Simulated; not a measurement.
# O on a Ta(100) slab cut from the Fm-3m phase: a line through an energy map, part 2 of 2

How does the energy of O on a Ta(100) slab cut from the Fm-3m phase (3 atoms of substrate and one adsorbate in a 1 × 1 cell) vary with height of O4 above the plane of Ta3, at position of O4 along the diagonal of the surface cell, from above Ta3 = 1.58 Å?

DFT PBE, scalar-relativistic, plane waves, PAW. Earlier steps stand in the parts before.

## (6) Point (1.58 Å, 3.41 Å)

File input.yaml:

```yaml
crystal:
  lattice:
    - [2.9861255105, 0.0, 0.0]
    - [0.0, 2.9861255105, 0.0]
    - [0.0, 0.0, 21.1753974621]
  atoms:
    - { symbol: Ta, position: [0.5, 0.5, 0.1888984614] }
    - { symbol: Ta, position: [0.0, 0.0, 0.2874984376] }
    - { symbol: Ta, position: [0.5, 0.5, 0.3860800005] }
    - { symbol: O, position: [0.875, 0.875, 0.5471159388], spin: 2.0 }
basis:
  ecutwfc: 420
kpoints:
  mp_grid: { grid: [9, 9, 1] }
hamiltonian:
  xc: pbe
scf:
  occupations: { method: gaussian, width: 0.1 }
output:
  forces: true
  eigenvalues: true
  populations: true
magnetization:
  spin_polarized: true
efield:
  axis: 3
  dipole_correction: true
  ramp_width: 0.04
```

The run is started by

```bash
> dft run input.yaml --threads 1 --pin off --max-ram 3072MiB --backend cpu --events-out ev --progress --plain --runs-dir out
```

Log, cut to the lines that bear on the results:

```text
Warning: RAYON_NUM_THREADS=1 ignored (pool sized by the plan → 1); use --threads N
[...]
Pseudopotentials: kind: paw
Pseudopotential: Ta, paw, valence charge 13, recommended cutoff 420 eV (normal), Ta.paw
Pseudopotential: O, paw, valence charge 6, recommended cutoff 420 eV (normal), O.paw
Functional definition: PBE
[...]
Crystal: 4 atoms, lattice volume = 188.820 Å³
Basis set: ecut = 420 eV, 3555 PW (Γ), exchange–correlation on 40×40×288 points (8 copies of the dense FFT grid, shifted against one another)
Bands: 29, of which v1, the nominal top of the filled ones, is band 23 counted from 1 (22 counted from 0)
Symmetry: 2 space group operations
k-points: 25 of 81 (time reversal used)
[...]
Starting moments: Σ|m| = 2 μB on 1 of 4 sites
[...]
SCF iter   1: F=—  HF=-30357.808360 eV  |F-HF|=—  |Δ(HF+E_count)|=         —  Δρ=2.42e-2 (↑2.04e-2 ↓2.42e-2)  dr2=2.08e1  dr2_m=7.01e-2  M=1.366 μB ∫|m|=1.665 μB  β_m=0.95  ethr=3.10e-3  p=-0.000 e·Å  D=-2.71e-6 V/Å  ΔV_dip=0.00 eV  dr2_dipole=3.18e0  V_vac-E_F(+/−)=6.58/6.58 eV  [...]
WARN: efield: at this solve's end the planar-averaged density reaches 1.40e-5 e/Å³ inside the ramp window [0.8008, 0.9352] (bound 1e-5 e/Å³), and -6.14e-6 e/Å³ on another of its planes; by the running means of the window's planes the mean density over a ramp is at most 1.07e-5 e/Å³, which [...]
Per-site moments (μB) at R_I (Å): [(-0.03742234497597553, 1.2249078158455338), (-0.021337770633389208, 1.2247947333004379), (0.009431160605025581, 1.2247947333004379), (1.7870782747827592, 1.2317767730812499)]
Free energy (F): -30355.748837 eV
[...]
E sigma→0 (E₀):  -30355.736868 eV
Entropy (-TS):   -0.023936 eV (-5.984 meV/atom)
Fermi energy:    1.801024 eV
Dipole field:    D = -0.152148 V/Å  (p = -0.158764 e·Å, saw-weighted, corrected)
Work function:   Φ+ = 7.7575 eV   Φ− = 4.5358 eV
Levels:          The Fermi level and band energies are counted from a zero that moves with the ramp; work functions are not
[...]
--- Forces (eV/Å), atoms counted from 1 ---
  atom   1  Ta    -0.00197655    -0.00197655     0.07516291
  atom   2  Ta    -0.01492745    -0.01492745    -0.18109333
  atom   3  Ta     0.05401953     0.05401953     0.80641813
  atom   4  O     -0.03711646    -0.03711646    -0.70048114
[...]
--- Band table (eV; the first three rows and the last of 50) ---
[...]
--- Löwdin populations: 4 sites ---
  site symbol       q [e]    m [muB]
     0     Ta     12.9396    -0.0612
     1     Ta     12.7720    -0.0310
     2     Ta     12.7943    -0.0379
     3      O      6.1382     1.8201
  spilling = 0.007910 (of n_electrons = 45.000000)
```

Run time: 38 s. Hardware: 1 thread of Arm Neoverse V2, shared host; peak memory 0.48 GiB.

This gives work function 7.76 eV (top face), 4.54 eV (bottom face); dipole along +c -0.159 e·Å per cell.

## (7) Grid point (1.58 Å, 4.11 Å)

Edit input.yaml of step 6 so:

```diff
@@ -9,3 +9,3 @@
     - { symbol: Ta, position: [0.5, 0.5, 0.3860800005] }
-    - { symbol: O, position: [0.875, 0.875, 0.5471159388], spin: 2.0 }
+    - { symbol: O, position: [0.875, 0.875, 0.5801731696], spin: 2.0 }
 basis:
```

The run is started by

```bash
> dft run input.yaml --threads 1 --pin off --max-ram 3072MiB --backend cpu --events-out ev --progress --plain --runs-dir out
```

Log, cut to the lines that bear on the results:

```text
Warning: RAYON_NUM_THREADS=1 ignored (pool sized by the plan → 1); use --threads N
[...]
Pseudopotentials: kind: paw
Pseudopotential: Ta, paw, valence charge 13, recommended cutoff 420 eV (normal), Ta.paw
Pseudopotential: O, paw, valence charge 6, recommended cutoff 420 eV (normal), O.paw
Functional definition: PBE
[...]
Crystal: 4 atoms, lattice volume = 188.820 Å³
Basis set: ecut = 420 eV, 3555 PW (Γ), exchange–correlation on 40×40×288 points (8 copies of the dense FFT grid, shifted against one another)
Bands: 29, of which v1, the nominal top of the filled ones, is band 23 counted from 1 (22 counted from 0)
Symmetry: 2 space group operations
k-points: 25 of 81 (time reversal used)
[...]
Starting moments: Σ|m| = 2 μB on 1 of 4 sites
[...]
SCF iter   1: F=—  HF=-30357.596646 eV  |F-HF|=—  |Δ(HF+E_count)|=         —  Δρ=2.28e-2 (↑2.04e-2 ↓2.28e-2)  dr2=2.14e1  dr2_m=3.07e-2  M=1.571 μB ∫|m|=1.651 μB  β_m=1.00  ethr=3.10e-3  p=-0.000 e·Å  D=-3.32e-6 V/Å  ΔV_dip=0.00 eV  dr2_dipole=2.96e0  V_vac-E_F(+/−)=6.56/6.56 eV  [...]
WARN: efield: at this solve's end the planar-averaged density reaches 2.93e-5 e/Å³ inside the ramp window [0.8173, 0.9518] (bound 1e-5 e/Å³); by the running means of the window's planes the mean density over a ramp is at most 2.57e-5 e/Å³, which is held to the bound (the quickstart, § The [...]
E sigma→0 (E₀):  -30355.454097 eV
Entropy (-TS):   -0.024549 eV (-6.137 meV/atom)
Fermi energy:    1.937176 eV
Dipole field:    D = -0.129439 V/Å  (p = -0.135068 e·Å, saw-weighted, corrected)
Work function:   Φ+ = 7.3136 eV   Φ− = 4.5725 eV
Levels:          The Fermi level and band energies are counted from a zero that moves with the ramp; work functions are not
Vacuum region:   at the solve's end the planar-averaged density reaches 2.93e-5 e/Å³ inside the ramp window [0.8173, 0.9518] (bound 1e-5 e/Å³); by the running means of the window's planes the mean density over a ramp is at most 2.57e-5 e/Å³, which is held to the bound (the quickstart, § [...]
--- Forces (eV/Å), atoms counted from 1 ---
  atom   1  Ta    -0.00043606    -0.00043606     0.03418095
  atom   2  Ta    -0.00003628    -0.00003628    -0.02788724
  atom   3  Ta     0.00019225     0.00019225     0.19055253
  atom   4  O      0.00027999     0.00027999    -0.19681003
[...]
--- Band table (eV; the first three rows and the last of 50) ---
[...]
--- Löwdin populations: 4 sites ---
  site symbol       q [e]    m [muB]
     0     Ta     12.9346    -0.0065
     1     Ta     12.7706     0.0051
     2     Ta     12.8693     0.0390
     3      O      6.0740     1.9179
  spilling = 0.007814 (of n_electrons = 45.000000)
```

Wall time 43 s (1 thread of Arm Neoverse V2, shared host); peak memory 0.48 GiB.

From the log: work function 7.31 eV (top face), 4.57 eV (bottom face); dipole along +c -0.135 e·Å per cell.

## (8) Results

This closing draws on all 2 parts.

```
height of O4 above the plane of Ta3 (Å)  step  energy (eV)  slope (eV per Å)  magnetic moment (μB per cell)  work function of the top face (eV)  dipole moment (e·Å)
                                   1.56     3          0.0              4.48                           0.72                                7.89               −0.165
                                   2.04     –          2.1              3.83                           0.93                                8.27               −0.182
                                   2.51     4          3.6              2.40                           1.03                                8.12               −0.176
                                   2.91     5          4.4              1.53                           1.14                                8.05               −0.174
                                   3.41     6          4.9              0.70                           1.68                                7.76               −0.159
                                   4.11     7          5.2              0.20                           1.95                                7.31               −0.135
```

Energies count from the lowest point of the line. Rows without a step come from runs not printed here or follow by symmetry. Slopes come from the forces (and the stress, where the cell changes), not from differences of energies.

**Reading.** Along this line the energy keeps falling to 1.56 Å, the edge of the range. The highest point computed, at 4.11 Å, lies 5.2 eV above the lowest. This is one cut through a surface in two coordinates; the map's lowest point lies off it. The host is rigid and the atom is kept to this plane, so wells and barriers of the map are not those of diffusion. The runs treat Ta without spin-orbit coupling.
